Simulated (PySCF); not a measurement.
# C₁₃H₃₀S₃Si: NMR shifts

What do calculations give for the NMR shifts of C₁₃H₃₀S₃Si (`CCCCS[Si](C)(SCCCC)SCCCC`)?

Programs: PySCF 2.14.0, with routines of our own; each step states its level. All values are computed. Atoms count from 0.

**Experimental background.**

From U. Herzog, Habilitationsschrift, TU Bergakademie Freiberg, 2002/2003, for a solution: $^{29}$Si shift of Si5 against TMS 29.5 ppm.

The results are compared with them further down.

## (1) The starting structure

47 atoms, charge 0, multiplicity 1; geometry from: GFN2-xTB.

## (2) NMR shifts: GIAO KT3/pcSseg-1

Job settings and geometry (Å):

```
{"job": {"kind": "nmr", "xc": "KT3", "basis": "pcSseg-1", "pop": false}, "charge": 0, "multiplicity": 1}
C     -3.466753    -5.206368     0.781624
C     -2.315298    -4.214540     0.687811
C     -2.707716    -2.971182    -0.105341
C     -1.589405    -1.946317    -0.158757
S     -1.270664    -1.242365     1.509499
Si     0.464783    -0.053135     1.061085
C      1.135339     0.618041     2.708346
S      1.911149    -1.259706     0.022143
C      3.142050     0.043686    -0.349560
C      4.338885    -0.565730    -1.057980
C      5.372976     0.486238    -1.460787
C      6.048077     1.150037    -0.265935
S     -0.094340     1.585336    -0.237675
C     -1.472773     2.262851     0.767269
C     -2.202334     3.358388     0.010541
C     -2.969141     2.825714    -1.196199
C     -3.709676     3.939668    -1.924236
H     -4.314375    -4.756524     1.293880
H     -3.163084    -6.093211     1.332300
H     -3.789261    -5.512470    -0.211583
H     -2.008759    -3.912009     1.690974
H     -1.458017    -4.691540     0.207461
H     -3.592628    -2.515560     0.344999
H     -2.956270    -3.254348    -1.131928
H     -0.657807    -2.398927    -0.497318
H     -1.852111    -1.112498    -0.810437
H      1.710919    -0.138850     3.231229
H      1.776839     1.478921     2.542932
H      0.321499     0.923620     3.358068
H      2.648825     0.788837    -0.973069
H      3.430430     0.491521     0.599140
H      3.989007    -1.087979    -1.951159
H      4.801617    -1.304966    -0.400778
H      4.889873     1.246804    -2.077722
H      6.134972    -0.002020    -2.072157
H      5.334443     1.722959     0.321408
H      6.502289     0.398127     0.375919
H      6.827090     1.829225    -0.604480
H     -2.141215     1.435918     1.008299
H     -1.035128     2.651926     1.685729
H     -2.899206     3.841451     0.700855
H     -1.479481     4.107615    -0.318955
H     -2.266718     2.343551    -1.878569
H     -3.683462     2.069763    -0.861485
H     -4.410379     4.433133    -1.253567
H     -4.265610     3.541894    -2.769681
H     -3.009305     4.684766    -2.294641
```

With the program's defaults for keys left out, this is: GIAO KT3/pcSseg-1 NMR shielding, non-relativistic, gas phase.

Command:

```console
> OMP_NUM_THREADS=1 python large_run.py task.json out
```

The driver reads the jobs from task.json and runs them one after another.

The log of the run:

```text
start: PBE on a coarse grid of 37349 points
cycle   1  E = -1995.6779856398  dE =  9.674e-01  |g| = 1.014e+00  |ddm| = 6.163e+00
cycle   2  E = -1995.2735637334  dE =  4.044e-01  |g| = 1.591e+00  |ddm| = 2.505e+00
cycle   3  E = -1995.9529354826  dE = -6.794e-01  |g| = 1.915e-01  |ddm| = 1.713e+00
cycle   4  E = -1995.9627119601  dE = -9.776e-03  |g| = 7.251e-02  |ddm| = 3.967e-01
cycle   5  E = -1995.9640691892  dE = -1.357e-03  |g| = 2.334e-02  |ddm| = 1.163e-01
cycle   6  E = -1995.9642015591  dE = -1.324e-04  |g| = 6.083e-03  |ddm| = 3.571e-02
final grid: 320156 points
cycle   7  E = -2016.6845353817  dE = -5.614e-02  |g| = 2.516e-01  |ddm| = 6.537e-01
cycle   8  E = -2016.6843470293  dE =  1.884e-04  |g| = 1.602e-01  |ddm| = 3.641e-01
cycle   9  E = -2016.6873921887  dE = -3.045e-03  |g| = 6.784e-02  |ddm| = 2.833e-01
cycle  10  E = -2016.6887436794  dE = -1.351e-03  |g| = 9.619e-03  |ddm| = 9.946e-02
cycle  11  E = -2016.6887731031  dE = -2.942e-05  |g| = 1.818e-03  |ddm| = 1.468e-02
cycle  12  E = -2016.6887719469  dE =  1.156e-06  |g| = 9.097e-04  |ddm| = 2.997e-03
cycle  13  E = -2016.6887710301  dE =  9.168e-07  |g| = 1.642e-04  |ddm| = 1.215e-03
cycle  14  E = -2016.6887699916  dE =  1.038e-06  |g| = 7.203e-05  |ddm| = 2.669e-04
converged SCF energy = -2016.6887699916

GIAO shielding tensors (ppm)
atom      isotropic    diamagn.    paramagn.     s11        s22        s33       span
  0 C      167.027     240.626     -73.599    155.327    159.454    186.300     30.973
  1 C      156.202     249.353     -93.152    141.307    160.720    166.578     25.271
  2 C      146.953     255.444    -108.491    133.296    144.503    163.060     29.764
  3 C      147.144     261.838    -114.694    125.267    155.304    160.861     35.594
  4 S      625.424    1069.320    -443.896    520.726    559.119    796.426    275.700
  5 Si     319.854     888.815    -568.961    289.724    318.822    351.017     61.293
  6 C      177.956     258.401     -80.444    160.925    178.283    194.660     33.735
  7 S      597.029    1070.284    -473.255    485.765    571.377    733.946    248.182
  8 C      152.295     263.199    -110.905    129.191    161.197    166.495     37.304
  9 C      147.229     250.428    -103.199    131.853    142.974    166.861     35.008
 10 C      155.940     247.611     -91.671    148.674    151.585    167.563     18.889
 11 C      168.888     245.163     -76.275    154.818    168.105    183.741     28.923
 12 S      603.237    1071.248    -468.012    507.470    551.625    750.615    243.145
 13 C      147.165     260.801    -113.636    127.279    153.476    160.740     33.461
 14 C      147.300     255.124    -107.824    132.870    145.862    163.168     30.298
 15 C      156.599     249.935     -93.337    140.856    163.328    165.612     24.757
 16 C      167.036     242.115     -75.078    155.670    159.055    186.384     30.714
 17 H       30.886      26.038       4.848     26.498     29.541     36.618     10.121
 18 H       30.432      22.870       7.561     25.655     27.821     37.818     12.163
 19 H       30.832      24.726       6.106     26.617     28.910     36.968     10.351
 20 H       29.636      35.621      -5.985     23.076     31.070     34.763     11.686
 21 H       30.601      33.940      -3.339     25.060     31.981     34.762      9.702
 22 H       30.391      37.306      -6.914     25.293     31.512     34.370      9.077
 23 H       29.904      35.486      -5.582     24.593     29.664     35.455     10.862
 24 H       28.876      41.500     -12.623     21.446     32.117     33.066     11.620
 25 H       28.593      41.751     -13.158     21.393     31.113     33.274     11.880
 26 H       31.178      33.929      -2.751     27.295     28.299     37.940     10.645
 27 H       31.029      35.662      -4.633     27.502     28.929     36.655      9.153
 28 H       30.933      35.007      -4.073     26.402     29.849     36.548     10.146
 29 H       29.407      42.312     -12.905     21.197     32.959     34.065     12.868
 30 H       28.897      40.319     -11.423     21.005     30.397     35.288     14.283
 31 H       29.856      35.429      -5.573     24.141     31.506     33.920      9.779
 32 H       30.291      34.231      -3.939     25.524     30.798     34.552      9.028
 33 H       30.366      32.475      -2.109     26.299     29.929     34.871      8.572
 34 H       29.953      25.262       4.691     24.390     28.587     36.882     12.492
 35 H       30.632      32.510      -1.878     25.241     31.995     34.660      9.419
 36 H       31.075      26.937       4.138     27.426     29.071     36.727      9.301
 37 H       30.572      22.538       8.034     26.215     27.542     37.957     11.742
 38 H       28.703      40.414     -11.711     22.173     31.156     32.781     10.607
 39 H       28.979      37.665      -8.686     21.768     30.490     34.680     12.913
 40 H       29.968      32.666      -2.698     24.748     29.283     35.874     11.126
 41 H       30.230      36.000      -5.770     25.242     30.865     34.584      9.342
 42 H       29.587      38.170      -8.582     23.414     30.760     34.588     11.174
 43 H       30.654      35.429      -4.776     24.911     32.226     34.824      9.913
 44 H       30.834      24.687       6.147     26.668     28.787     37.046     10.378
 45 H       30.425      26.232       4.193     25.659     28.027     37.588     11.929
 46 H       30.871      27.246       3.625     26.477     29.323     36.812     10.336
```

Wall time 50 s (1 thread of Arm Neoverse V1, shared host); peak memory 0.6 GiB.

The references, computed at this level on geometries of the same kind, shield at (ppm): $^{1}$H TMS 31.76, $^{13}$C TMS 184.7, $^{29}$Si TMS 361.6. Their shielding less the atom's gives the shift. The references are single molecules in the gas phase. Atoms listed in one row are averaged.

| atoms | environment | σ (ppm) | δ (ppm) | measured |
| --- | --- | --- | --- | --- |
| C2, C9, C14 | sp3 CH2 | 147.2 | 37.5 | – |
| C3, C8, C13 | sp3 CH2 bonded to S | 148.9 | 35.8 | – |
| C1, C10, C15 | sp3 CH2 | 156.2 | 28.4 | – |
| C0, C11, C16 | methyl carbon | 167.7 | 17.0 | – |
| C6 | methyl carbon bonded to Si | 178.0 | 6.7 | – |
| H24, H25, H29, H30, H38, H39 | hydrogen on an sp3 CH2 bonded to S | 28.91 | 2.85 | – |
| H22, H23, H31, H32, H40, H41 | hydrogen on an sp3 CH2 | 30.11 | 1.65 | – |
| H20, H21, H33, H34, H42, H43 | hydrogen on an sp3 CH2 | 30.13 | 1.62 | – |
| H17, H18, H19, H35, H36 and 4 more | hydrogen on a methyl carbon | 30.73 | 1.03 | – |
| H26, H27, H28 | hydrogen on a methyl carbon bonded to Si | 31.05 | 0.71 | – |
| S4, S7, S12 | sulfur bonded to C, Si | 609 | – | – |
| Si5 | silicon bonded to C, 3 S | 319.9 | 41.8 | 29.5 |

Measured values: solution; U. Herzog, Habilitationsschrift, TU Bergakademie Freiberg, 2002/2003, against TMS.

## (3) Results

| quantity | value |
| --- | --- |
| $^{13}$C shifts against TMS (KT3/pcSseg-1, means over atoms taken as alike) | 37.5, 35.8, 28.4, 17.0, 6.7 ppm |
| $^{1}$H shifts against TMS (KT3/pcSseg-1, means over atoms taken as alike) | 2.85, 1.65, 1.62, 1.03, 0.71 ppm |
| $^{29}$Si shifts against TMS (KT3/pcSseg-1) | 41.8 ppm |
| shieldings of S (KT3/pcSseg-1, a mean where the table joins atoms) | S4 608.6 ppm |
| measured, and computed on the same scale | Si5 δ 29.5, 41.8 ppm |

**Reading.** At KT3/pcSseg-1: Shielding is most anisotropic at S4, S7, S12 (span 256 ppm, paramagnetic term -462 ppm). The one measured $^{29}$Si shift is missed by +12.3 ppm (computed less measured, unscaled). Vibration, temperature and solvent are missing from the calculation, and it holds one conformer, so part of the miss against the measured shifts is not the functional's.
